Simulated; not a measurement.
# TiAl3: scans of the energy surface, part 3 of 3

The task, for TiAl3: disturb the structure and relax it again and break the symmetry and see whether a relaxation comes back.

DFT r2SCAN, scalar-relativistic, plane waves, PAW. The steps go on from the part before.

### 7 Single point of the disturbed structure

input.yaml reads:

```yaml
crystal:
  lattice:
    - [3.95567125, 0.0, 0.0]
    - [0.0, 3.95567125, 0.0]
    - [0.0, 0.0, 7.9113425]
  atoms:
    - { symbol: Ti, position: [-0.00822526, 0.0249618996, -0.0259348305] }
    - { symbol: Ti, position: [0.00822526, -0.0249618996, 0.5259348305] }
    - { symbol: Al, position: [0.5177727911, 0.4933137627, 0.0181925234] }
    - { symbol: Al, position: [0.4822272089, 0.5066862373, 0.4818074766] }
    - { symbol: Al, position: [0.444963227, 0.005234824, 0.2440782864] }
    - { symbol: Al, position: [0.555036773, -0.005234824, 0.7559217136] }
    - { symbol: Al, position: [0.0252177572, 0.509212939, 0.2439538692] }
    - { symbol: Al, position: [-0.0252177572, 0.490787061, 0.7560461308] }
basis:
  ecutwfc: 500
kpoints:
  mp_grid: { grid: [8, 8, 4] }
hamiltonian:
  xc: r2scan
scf:
  occupations: { method: gaussian, width: 0.15 }
output:
  forces: true
  stress: true
  eigenvalues: true
```

On the command line:

```sh
$ dft run input.yaml --threads 2 --pin off --max-ram 5120MiB --backend cpu --events-out ev --progress --plain --runs-dir out
```

Output, cut to the lines that bear on the results:

```text
Warning: RAYON_NUM_THREADS=2 ignored (pool sized by the plan → 2); use --threads N
[...]
Pseudopotentials: kind: paw
Pseudopotential: Ti, paw, valence charge 12, recommended cutoff 500 eV (meta_gga), Ti.paw
Pseudopotential: Al, paw, valence charge 3, recommended cutoff 500 eV (meta_gga), Al.paw
Functional definition: r2SCAN
[...]
Crystal: 8 atoms, lattice volume = 123.791 Å³
[...]
  atom   5  Al     1.45357045    -0.04851057     0.32267212
  atom   6  Al    -2.87342721    -0.04065488    -0.66067277
  atom   7  Al    -1.56577583    -0.11827472     0.25153300
  atom   8  Al     1.36502729     0.46844856    -0.62647937
[...]
--- Stress (GPa, compression-positive) ---
        3.504491      -0.358929       0.909487
       -0.358929       4.226828      -1.229336
        0.909488      -1.229336       5.736994
  P = ⅓ Tr σ = 4.4894 GPa (44.894 kbar)
--- Band table (eV; the first three rows and the last of 132) ---
[...]
```

It took 50 s on 2 threads of Arm Neoverse V2, shared host; peak memory 0.84 GiB.

### 8 Relaxation of the disturbed structure

input.yaml: that of step 7 with these lines changed.

```diff
@@ -26 +26,6 @@
   eigenvalues: true
+relax:
+  adjacent_minimum: "off"
+  f_tol: 0.01
+  max_steps: 80
+  cell: { stress_tol: 0.1 }
```

On the command line:

```sh
$ dft run input.yaml --threads 2 --pin off --max-ram 5120MiB --backend cpu --events-out ev --progress --plain --runs-dir out
```

Output:

```text
Warning: RAYON_NUM_THREADS=2 ignored (pool sized by the plan → 2); use --threads N
[... 10 set-up lines as earlier in the session ...]
Crystal: 8 atoms, lattice volume = 123.791 Å³
Basis set: ecut = 500 eV, 3117 PW (Γ), exchange–correlation on 120×120×240 points (64 copies of the dense FFT grid, shifted against one another)
Bands: 29, of which v1, the nominal top of the filled ones, is band 21 counted from 1 (20 counted from 0)
[... 2 set-up lines as earlier in the session ...]
k-points: 132 of 256 (time reversal used)
[... 10 set-up lines as earlier in the session ...]
SCF iter   1: F=—  HF=-8253.138512 eV  |F-HF|=—  |Δ(HF+E_count)|=         —  Δρ=1.00e-2  dr2=1.38e-1  dr2_τ=6.82e-2  ethr=1.77e-3  ⟨swp⟩=6.4  Hψ=19312  notcnv=0
preconditioner: auto → Kerker (q_TF=auto, 2.279 Å⁻¹)  [metal: Δε(μ)=0.008 eV  Ē_g=5.770 eV  σ=0.150 eV  W_gap=0.03  n_scr=28 (ndim 8)  ℏωp=17.0 eV  f_vac=0.000  D(μ)=4.18/eV (n_scr^D=38)]
SCF iter   2: F=—  HF=-8253.251595 eV  |F-HF|=—  |Δ(HF+E_count)|=   1.13e-1  Δρ=4.46e-3  dr2=3.45e-2  dr2_τ=4.04e-3  ethr=3.29e-4  ⟨swp⟩=2.0  Hψ=8230  notcnv=0  defer=220
SCF iter   3: F=—  HF=-8253.249348 eV  |F-HF|=—  |Δ(HF+E_count)|=   2.25e-3  Δρ=2.40e-3  dr2=7.37e-3  dr2_τ=1.50e-4  ethr=8.22e-5  ⟨swp⟩=2.0  Hψ=4952  notcnv=0  defer=220
SCF iter   4: F=—  HF=-8253.249602 eV  |F-HF|=—  |Δ(HF+E_count)|=   2.54e-4  Δρ=1.83e-3  dr2=9.92e-3  dr2_τ=3.12e-4  ethr=1.76e-5  ⟨swp⟩=2.6  Hψ=6016  notcnv=0  defer=220
SCF iter   5: F=—  HF=-8253.248964 eV  |F-HF|=—  |Δ(HF+E_count)|=   6.39e-4  Δρ=4.32e-4  dr2=4.54e-4  dr2_τ=2.14e-5  ethr=1.76e-5  ⟨swp⟩=2.0  Hψ=4076  notcnv=0  defer=220
SCF iter   6: F=—  HF=-8253.248970 eV  |F-HF|=—  |Δ(HF+E_count)|=   6.30e-6  Δρ=1.38e-4  dr2=3.51e-5  dr2_τ=1.17e-6  ethr=1.08e-6  ⟨swp⟩=1.7  Hψ=3724  notcnv=0  defer=220
SCF iter   7: F=—  HF=-8253.248970 eV  |F-HF|=—  |Δ(HF+E_count)|=   4.78e-7  Δρ=2.51e-5  dr2=1.05e-6  dr2_τ=2.79e-8  ethr=8.35e-8  ⟨swp⟩=2.2  Hψ=5372  notcnv=0  defer=220
SCF iter   8: F=—  HF=-8253.248972 eV  |F-HF|=—  |Δ(HF+E_count)|=   1.16e-6  Δρ=9.04e-6  dr2=1.61e-7  dr2_τ=3.09e-9  ethr=2.51e-9  ⟨swp⟩=2.0  Hψ=5331  notcnv=0  defer=220
SCF iter   9: F=-8253.248972 eV  HF=-8253.248972 eV  |F-HF|=3.18e-9  |Δ(HF+E_count)|=   2.39e-7  Δρ=2.59e-6  dr2=1.26e-8  dr2_τ=3.39e-10  ethr=2.38e-10  ⟨swp⟩=9.5  Hψ=16220  notcnv=0
SCF 1 converged in 9 iterations: F = -8253.248972 eV  dr2 = 1.26e-8
relax step   1: F+E_penalty+E_count = -8253.24897181 eV  Δ(F+E_penalty+E_count) = +0.000e0 eV  max|allowed force component| = 2.873e0 eV/Å  Δτ_max = 0.0000 Å  P = +4.489 GPa  Ω = 123.791 Å³  (9 SCF iters, dr2 threshold 1.00e-7 eV, accepted)
Crystal: 8 atoms, lattice volume = 120.230 Å³
Basis set: ecut = 500 eV, 3039 PW (Γ), exchange–correlation on 120×120×240 points (64 copies of the dense FFT grid, shifted against one another)
[... 2 set-up lines as earlier in the session ...]
iter 1 solved again at ethr=2.96e-3 eV; its pass at ethr=3.10e-3 eV (dr2=1.24e0 eV) is discarded
SCF iter   1: F=—  HF=-8253.982241 eV  |F-HF|=—  |Δ(HF+E_count)|=         —  Δρ=2.00e-2  dr2=1.26e0  dr2_τ=3.55e0  ethr=2.96e-3  ⟨swp⟩=1.0  Hψ=24215  notcnv=0
preconditioner: auto → Kerker (q_TF=auto, 2.290 Å⁻¹)  [metal: Δε(μ)=0.011 eV  Ē_g=5.845 eV  σ=0.150 eV  W_gap=0.04  n_scr=28 (ndim 8)  ℏωp=17.3 eV  f_vac=0.000  D(μ)=4.18/eV (n_scr^D=38)]
SCF iter   2: F=—  HF=-8254.457662 eV  |F-HF|=—  |Δ(HF+E_count)|=   4.75e-1  Δρ=1.57e-2  dr2=5.89e-1  dr2_τ=2.31e-2  ethr=2.96e-3  ⟨swp⟩=3.4  Hψ=7716  notcnv=0  defer=8
SCF iter   3: F=—  HF=-8254.426426 eV  |F-HF|=—  |Δ(HF+E_count)|=   3.12e-2  Δρ=1.16e-2  dr2=4.76e-1  dr2_τ=1.31e-2  ethr=1.40e-3  ⟨swp⟩=2.6  Hψ=5493  notcnv=0  defer=17
SCF iter   4: F=—  HF=-8254.381830 eV  |F-HF|=—  |Δ(HF+E_count)|=   4.46e-2  Δρ=1.52e-3  dr2=5.80e-3  dr2_τ=5.31e-4  ethr=1.13e-3  ⟨swp⟩=2.0  Hψ=5113  notcnv=0  defer=97
SCF iter   5: F=—  HF=-8254.381468 eV  |F-HF|=—  |Δ(HF+E_count)|=   3.62e-4  Δρ=8.55e-4  dr2=7.19e-4  dr2_τ=6.23e-5  ethr=1.38e-5  ⟨swp⟩=2.1  Hψ=5360  notcnv=0  defer=99
SCF iter   6: F=—  HF=-8254.381515 eV  |F-HF|=—  |Δ(HF+E_count)|=   4.68e-5  Δρ=3.83e-4  dr2=1.79e-4  dr2_τ=2.13e-5  ethr=1.71e-6  ⟨swp⟩=2.1  Hψ=5463  notcnv=0  defer=102
SCF iter   7: F=—  HF=-8254.381535 eV  |F-HF|=—  |Δ(HF+E_count)|=   2.03e-5  Δρ=1.12e-4  dr2=1.93e-5  dr2_τ=3.75e-7  ethr=4.27e-7  ⟨swp⟩=2.6  Hψ=5678  notcnv=0  defer=102
SCF iter   8: F=—  HF=-8254.381539 eV  |F-HF|=—  |Δ(HF+E_count)|=   4.12e-6  Δρ=2.99e-5  dr2=1.48e-6  dr2_τ=5.72e-8  ethr=4.59e-8  ⟨swp⟩=2.0  Hψ=5245  notcnv=0  defer=102
SCF iter   9: F=-8254.381540 eV  HF=-8254.381540 eV  |F-HF|=1.19e-7  |Δ(HF+E_count)|=   4.40e-7  Δρ=1.04e-5  dr2=2.32e-7  dr2_τ=4.34e-9  ethr=1.90e-9  ⟨swp⟩=8.3  Hψ=17892  notcnv=0
SCF 2 converged in 9 iterations: F = -8254.381540 eV  dr2 = 2.32e-7
relax step   2: F+E_penalty+E_count = -8254.38153969 eV  Δ(F+E_penalty+E_count) = -1.133e0 eV  max|allowed force component| = 7.454e-1 eV/Å  Δτ_max = 0.1986 Å  P = +4.002 GPa  Ω = 120.230 Å³  energy of the carried Pulay correction = +6.785e-4 eV  (9 SCF iters, dr2 threshold 8.00e-7 eV, accepted)
Crystal: 8 atoms, lattice volume = 124.346 Å³
Basis set: ecut = 500 eV, 3141 PW (Γ), exchange–correlation on 120×120×240 points (64 copies of the dense FFT grid, shifted against one another)
iter 1 solved again at ethr=3.10e-4 eV; its pass at ethr=3.10e-3 eV (dr2=1.30e-1 eV) is discarded
SCF iter   1: F=—  HF=-8254.261300 eV  |F-HF|=—  |Δ(HF+E_count)|=         —  Δρ=7.57e-3  dr2=1.31e-1  dr2_τ=5.70e-1  ethr=3.10e-4  ⟨swp⟩=1.0  Hψ=22143  notcnv=0
preconditioner: auto → Kerker (q_TF=auto, 2.277 Å⁻¹)  [metal: Δε(μ)=0.008 eV  Ē_g=5.729 eV  σ=0.150 eV  W_gap=0.03  n_scr=28 (ndim 8)  ℏωp=17.0 eV  f_vac=0.000  D(μ)=4.59/eV (n_scr^D=38)]
SCF iter   2: F=—  HF=-8254.538614 eV  |F-HF|=—  |Δ(HF+E_count)|=   2.77e-1  Δρ=4.50e-3  dr2=5.59e-2  dr2_τ=1.26e-3  ethr=3.10e-4  ⟨swp⟩=2.0  Hψ=7737  notcnv=0  defer=3
SCF iter   3: F=—  HF=-8254.535633 eV  |F-HF|=—  |Δ(HF+E_count)|=   2.98e-3  Δρ=4.09e-3  dr2=5.26e-2  dr2_τ=1.47e-3  ethr=1.33e-4  ⟨swp⟩=2.1  Hψ=5520  notcnv=0  defer=7
SCF iter   4: F=—  HF=-8254.531453 eV  |F-HF|=—  |Δ(HF+E_count)|=   4.18e-3  Δρ=1.66e-3  dr2=7.36e-3  dr2_τ=3.55e-4  ethr=1.25e-4  ⟨swp⟩=1.9  Hψ=4401  notcnv=0  defer=8
SCF iter   5: F=—  HF=-8254.530712 eV  |F-HF|=—  |Δ(HF+E_count)|=   7.41e-4  Δρ=3.99e-4  dr2=3.10e-4  dr2_τ=2.52e-5  ethr=1.75e-5  ⟨swp⟩=2.0  Hψ=4362  notcnv=0  defer=8
SCF iter   6: F=—  HF=-8254.530692 eV  |F-HF|=—  |Δ(HF+E_count)|=   1.97e-5  Δρ=1.98e-4  dr2=2.79e-5  dr2_τ=2.51e-6  ethr=7.38e-7  ⟨swp⟩=2.4  Hψ=5261  notcnv=0  defer=8
SCF iter   7: F=—  HF=-8254.530705 eV  |F-HF|=—  |Δ(HF+E_count)|=   1.22e-5  Δρ=3.49e-5  dr2=1.68e-6  dr2_τ=4.33e-8  ethr=6.65e-8  ⟨swp⟩=2.0  Hψ=5494  notcnv=0  defer=8
SCF iter   8: F=-8254.530705 eV  HF=-8254.530705 eV  |F-HF|=2.92e-8  |Δ(HF+E_count)|=   7.70e-7  Δρ=7.44e-6  dr2=1.08e-7  dr2_τ=4.53e-9  ethr=1.90e-9  ⟨swp⟩=7.3  Hψ=18020  notcnv=0
SCF 3 converged in 8 iterations: F = -8254.530705 eV  dr2 = 1.08e-7
relax step   3: F+E_penalty+E_count = -8254.53070531 eV  Δ(F+E_penalty+E_count) = -1.492e-1 eV  max|allowed force component| = 2.667e-2 eV/Å  Δτ_max = 0.0827 Å  P = -0.466 GPa  Ω = 124.346 Å³  energy of the carried Pulay correction = -1.040e-4 eV  (8 SCF iters, dr2 threshold 8.00e-7 eV, accepted)
Crystal: 8 atoms, lattice volume = 123.810 Å³
iter 1 solved again at ethr=1.39e-6 eV; its pass at ethr=3.10e-3 eV (dr2=5.83e-4 eV) is discarded
SCF iter   1: F=—  HF=-8254.532432 eV  |F-HF|=—  |Δ(HF+E_count)|=         —  Δρ=7.42e-4  dr2=6.39e-4  dr2_τ=2.39e-3  ethr=1.39e-6  ⟨swp⟩=2.1  Hψ=19346  notcnv=0
preconditioner: auto → Kerker (q_TF=auto, 2.278 Å⁻¹)  [metal: Δε(μ)=0.004 eV  Ē_g=5.735 eV  σ=0.150 eV  W_gap=0.01  n_scr=28 (ndim 8)  ℏωp=17.0 eV  f_vac=0.000  D(μ)=4.65/eV (n_scr^D=38)]
SCF iter   2: F=—  HF=-8254.534572 eV  |F-HF|=—  |Δ(HF+E_count)|=   2.14e-3  Δρ=3.45e-4  dr2=1.51e-4  dr2_τ=6.27e-6  ethr=1.39e-6  ⟨swp⟩=2.0  Hψ=6490  notcnv=0
SCF iter   3: F=—  HF=-8254.534570 eV  |F-HF|=—  |Δ(HF+E_count)|=   1.95e-6  Δρ=2.23e-4  dr2=9.57e-5  dr2_τ=4.83e-6  ethr=3.59e-7  ⟨swp⟩=2.4  Hψ=5647  notcnv=0
SCF iter   4: F=—  HF=-8254.534561 eV  |F-HF|=—  |Δ(HF+E_count)|=   9.83e-6  Δρ=6.97e-5  dr2=1.03e-5  dr2_τ=4.73e-7  ethr=2.28e-7  ⟨swp⟩=2.1  Hψ=4590  notcnv=0
SCF iter   5: F=—  HF=-8254.534561 eV  |F-HF|=—  |Δ(HF+E_count)|=   5.79e-8  Δρ=5.48e-5  dr2=8.42e-6  dr2_τ=3.30e-7  ethr=2.45e-8  ⟨swp⟩=2.3  Hψ=5399  notcnv=0
SCF iter   6: F=-8254.534560 eV  HF=-8254.534560 eV  |F-HF|=5.36e-8  |Δ(HF+E_count)|=   4.93e-7  Δρ=1.55e-5  dr2=1.65e-7  dr2_τ=2.41e-8  ethr=1.90e-9  ⟨swp⟩=4.4  Hψ=14066  notcnv=0
SCF 4 converged in 6 iterations: F = -8254.534560 eV  dr2 = 1.65e-7
relax step   4: F+E_penalty+E_count = -8254.53456012 eV  Δ(F+E_penalty+E_count) = -3.855e-3 eV  max|allowed force component| = 3.084e-3 eV/Å  Δτ_max = 0.0036 Å  P = +0.024 GPa  Ω = 123.810 Å³  energy of the carried Pulay correction = -3.558e-6 eV  (6 SCF iters, dr2 threshold 8.00e-7 eV, accepted)
[... 1 set-up line as earlier in the session ...]
iter 1 solved again at ethr=6.56e-7 eV; its pass at ethr=3.10e-3 eV (dr2=2.75e-4 eV) is discarded
SCF iter   1: F=—  HF=-8254.534576 eV  |F-HF|=—  |Δ(HF+E_count)|=         —  Δρ=1.57e-5  dr2=1.65e-7  dr2_τ=2.43e-8  ethr=6.56e-7  ⟨swp⟩=2.6  Hψ=27228  notcnv=0
eigensolver tolerance schedule: the retry pair's looser diagonalisation over-reported the residual by 1666.37 of it (diagonalisation noise at 0.54 of the residual, at the tolerance the schedule requests for it); recorded, not acted on — ethr = c·dr2/N_el stays at c = 1.0e-1
preconditioner: auto → Kerker (q_TF=auto, 2.278 Å⁻¹)  [metal: Δε(μ)=0.011 eV  Ē_g=5.737 eV  σ=0.150 eV  W_gap=0.04  n_scr=28 (ndim 8)  ℏωp=17.0 eV  f_vac=0.000  D(μ)=4.65/eV (n_scr^D=38)]
SCF iter   2: F=—  HF=-8254.534578 eV  |F-HF|=—  |Δ(HF+E_count)|=   2.12e-6  Δρ=9.70e-6  dr2=8.57e-8  dr2_τ=8.20e-9  ethr=3.93e-10  ⟨swp⟩=2.2  Hψ=4950  notcnv=0
SCF iter   3: F=—  HF=-8254.534578 eV  |F-HF|=—  |Δ(HF+E_count)|=   4.23e-8  Δρ=8.30e-6  dr2=1.85e-7  dr2_τ=5.92e-9  ethr=2.04e-10  ⟨swp⟩=2.8  Hψ=6545  notcnv=0
SCF iter   4: F=—  HF=-8254.534578 eV  |F-HF|=—  |Δ(HF+E_count)|=   4.72e-9  Δρ=1.28e-6  dr2=2.86e-9  dr2_τ=8.37e-11  ethr=2.04e-10  ⟨swp⟩=2.2  Hψ=4611  notcnv=0
SCF iter   5: F=—  HF=-8254.534578 eV  |F-HF|=—  |Δ(HF+E_count)|=  2.71e-10  Δρ=6.94e-7  dr2=8.39e-10  dr2_τ=4.92e-11  ethr=6.82e-12  ⟨swp⟩=2.5  Hψ=5895  notcnv=0
SCF iter   6: F=-8254.534578 eV  HF=-8254.534578 eV  |F-HF|=4.73e-11  |Δ(HF+E_count)|=  1.13e-10  Δρ=2.19e-7  dr2=7.36e-11  dr2_τ=4.27e-12  ethr=1.00e-12  ⟨swp⟩=4.5  Hψ=11871  notcnv=0
SCF 5 converged in 6 iterations: F = -8254.534578 eV  dr2 = 7.36e-11
relax step   5: F+E_penalty+E_count = -8254.53457834 eV  Δ(F+E_penalty+E_count) = -1.822e-5 eV  max|allowed force component| = 2.945e-3 eV/Å  Δτ_max = 0.0000 Å  P = +0.023 GPa  Ω = 123.810 Å³  stress off target by 4.53e-2 GPa  SCF on the basis re-selected at this cell (its energy is not comparable with the rows above)  (6 SCF iters)
basis re-selected at this cell: Δ(F+E_penalty+E_count) = -1.822e-5 eV, ΔP = -0.001 GPa vs the last step (what re-selecting the basis moved, of the pressure what is left beyond the Pulay correction that the steps carried, after the strain that the cell walked since its last selection, with what the two solves' SCF thresholds leave and, on support functions, any second-order correction that the steps lacked; it is no measure of the basis error at this ecutwfc). This SCF's stress stands 4.53e-2 GPa from its target on what of the cell is left free (relax.cell.stress_tol is 1.00e-1 GPa) and its largest allowed force component is 2.95e-3 eV/Å (relax.f_tol is 1.00e-2 eV/Å): within both
SCF converged after 6 iterations
Free energy (F): -8254.534578 eV
Harris-Foulkes:  -8254.534578 eV  (|F-HF|=4.73e-11)
Internal energy: -8254.482290 eV  (E = F + TS)
E sigma→0 (E₀):  -8254.508434 eV
Entropy (-TS):   -0.052289 eV (-6.536 meV/atom)
Fermi energy:    10.503673 eV
--- Per-component energies (eV) ---
  E_band       = -324.002076
  E_kinetic    = 693.260639
  E_local      = -2361.620903  (includes V_loc(G=0)·N_el)
  E_nonlocal   = 76.120463
  E_hartree    = 1042.531404
  E_xc         = -410.149989
  E_vxc        = -457.680928  (∫ρ·V_xc dr)
  E_paw        = -4955.163580  (= ΣΔE_a)
  E_vpaw       = -384.710362  (= ΣTr[D̂ρ^β])
  E_aug_tail   = 0.000183  (compensation charges beyond the density's cutoff)
  E_vtau       = 25.566530  (kinetic-family band-sum trace: ∫τ·v_τ [+ j·A + Jᵃ·Aᵃ] dr)
  E_ewald      = -2338.592945
  E_core_change = -0.867563  (= ΣΔE_core)
  E_smearing   = -0.052289  (= −TS)
  E_closure    = 0.000000  (closes the sum)
  Σ components = -8254.534578   (vs F -8254.534578, Δ=0.00e0)
--- Forces (eV/Å), atoms counted from 1 ---
  atom   1  Ti     0.00000430    -0.00182092     0.00168761
  atom   2  Ti    -0.00179450     0.00201797    -0.00294507
  atom   3  Al     0.00011078     0.00124669    -0.00116227
  atom   4  Al     0.00166276    -0.00164228     0.00189587
  atom   5  Al     0.00068741    -0.00006029     0.00072279
  atom   6  Al    -0.00170853     0.00012807    -0.00031260
  atom   7  Al    -0.00056137    -0.00006456     0.00065446
  atom   8  Al     0.00159905     0.00019554    -0.00054046
  max |Σ_I F_I| component: 3.27e-7 eV/Å
--- Stress (GPa, compression-positive) ---
        0.045059       0.001079      -0.002926
        0.001079       0.013637      -0.001597
       -0.002926      -0.001597       0.009212
  P = ⅓ Tr σ = 0.0226 GPa (0.226 kbar)
--- Band table (eV; the first three rows and the last of 132) ---
  k-point 0: bands = ["-48.8480", "-48.8471", "-24.1210", "-24.0991", "-24.0991", "-24.0989", "-24.0975", "-24.0973", "-0.9734", "1.1472", "2.0094", "7.3149", "7.3172", "8.0703", "8.0727", "8.1327", "8.1332", "8.1369", "8.2255", "10.6514", "10.6519", "10.6520", "10.9194", "11.1865", "11.2085", "11.2118", "11.4477", "11.6965", "12.2283"]
  k-point 1: bands = ["-48.8479", "-48.8473", "-24.1178", "-24.1023", "-24.0989", "-24.0987", "-24.0977", "-24.0976", "-0.8129", "0.4210", "2.9940", "6.1416", "7.4198", "8.0491", "8.0844", "8.0870", "8.1293", "8.1328", "8.7942", "10.4915", "10.6852", "10.6860", "10.6888", "10.8777", "11.0570", "11.0597", "11.8423", "12.5029", "12.6120"]
  k-point 2: bands = ["-48.8476", "-48.8475", "-24.1101", "-24.1100", "-24.0983", "-24.0982", "-24.0982", "-24.0981", "-0.3385", "-0.3377", "4.5085", "4.5086", "7.7005", "7.7011", "8.1119", "8.1122", "8.1149", "8.1152", "9.5593", "9.5609", "10.7807", "10.7809", "10.8181", "10.8193", "10.8198", "10.8210", "12.6865", "12.6871", "13.5327"]
  k-point 131: bands = ["-48.8460", "-48.8459", "-24.1169", "-24.1168", "-24.1168", "-24.1167", "-24.1058", "-24.1057", "3.3603", "3.3612", "4.3999", "4.4003", "4.4005", "4.4009", "5.7190", "5.7192", "7.9468", "7.9481", "7.9659", "7.9660", "7.9676", "7.9677", "11.5928", "11.5930", "11.9464", "11.9466", "13.0871", "13.0903", "13.2265"]
--- Relaxed structure (4 steps of the walk, 4 accepted, 1 SCFs on fresh bases) ---
  F+E_penalty+E_count = -8254.53457834 eV   max|allowed force component| = 2.945e-3 eV/Å   (the final SCF, on the basis selected at the relaxed cell)
  cell:  # Å, volume = 123.8104 Å³
    - [3.9552487790273263, -2.3992784748650736e-5, 6.501164031138168e-5]
    - [-2.3992784748650736e-5, 3.956123555828324, 3.540941558942619e-5]
    - [0.00013002328062276336, 7.081883117885237e-5, 7.912494121779564]
  atoms:
    - { symbol: Ti, position: [2.6671088613527068e-6, 3.755379586626193e-5, -4.01935244741309e-5] }
    - { symbol: Ti, position: [3.629501321069954e-5, -4.0734136788724336e-5, 0.5000539085267609] }
    - { symbol: Al, position: [0.49999416087897214, 0.4999780578253059, 2.776111043495102e-5] }
    - { symbol: Al, position: [0.49996106511580807, 0.5000319778085085, 0.49996049157448824] }
    - { symbol: Al, position: [0.4999896551481174, 5.965240382278877e-6, 0.24999093213073054] }
    - { symbol: Al, position: [0.5000493916747811, -7.052390822262566e-6, 0.750005869667849] }
    - { symbol: Al, position: [8.741885899027401e-6, 0.5000042275093622, 0.24999206127894072] }
    - { symbol: Al, position: [-4.1976825650254294e-5, 0.49999000434818536, 0.7500091692352696] }
```

Wall time 4.4 min (2 threads of Arm Neoverse V2, shared host); peak memory 0.89 GiB.

Step by step:

| step | E - E(step 1) (eV/cell) | largest force component (eV/Å) | pressure (GPa) | volume (Å³) |
| --- | --- | --- | --- | --- |
| 1 | 0.0000 | 2.8734 | 4.49 | 123.79 |
| 2 | -1.1326 | 0.7454 | 4.00 | 120.23 |
| 3 | -1.2817 | 0.0267 | -0.47 | 124.35 |
| 4 | -1.2856 | 0.0031 | 0.02 | 123.81 |
| 5 | -1.2856 | 0.0029 | 0.02 | 123.81 |

Step 1 is the start. Step 5 repeats the geometry before it on a plane-wave basis chosen anew for that cell, so its energy need not be comparable with the rows above.

|  | before | after | change |
| --- | --- | --- | --- |
| a (Å) | 3.956 | 3.955 | 0.0 % |
| b (Å) | 3.956 | 3.956 | 0.0 % |
| c (Å) | 7.911 | 7.912 | 0.0 % |
| volume (Å³/atom) | 15.47 | 15.48 | 0.0 % |
| shortest distance (Å) | 2.445 | 2.797 | +14.4 % |
| space group (0.01 Å) | P1 | Pm-3m | changed |

### 9 Results

The summary covers parts 1 to 3. Changes of volume or cell count from the first structure of part 1.

| quantity | value |
| --- | --- |
| cost of the disturbance (test of stability by relaxation, step 3) | 275.2 meV/atom |
| end of the relaxation, from the reference (test of stability by relaxation, step 3) | -0.0 meV/atom |
| final space group (test of stability by relaxation, step 3) | Pm-3m (tolerance 0.05 Å; reference Pm-3m) |
| volume change (test of stability by relaxation, step 3) | +0.04 % |
| cost of the disturbance (symmetry broken, then relaxed, step 6) | 160.7 meV/atom |
| end of the relaxation, from the reference (symmetry broken, then relaxed, step 6) | -0.0 meV/atom |
| final space group (symmetry broken, then relaxed, step 6) | Pm-3m (tolerance 0.05 Å; reference Pm-3m) |
| volume change (symmetry broken, then relaxed, step 6) | +0.02 % |

**Reading.** Test of stability by relaxation, step 3: the relaxation returns to the undisturbed structure, within 1.5 meV/atom: a sign of a true local minimum against this disturbance. Symmetry broken, then relaxed, step 6: it comes back to the reference (within 1.5 meV/atom), so the structure resists this disturbance.
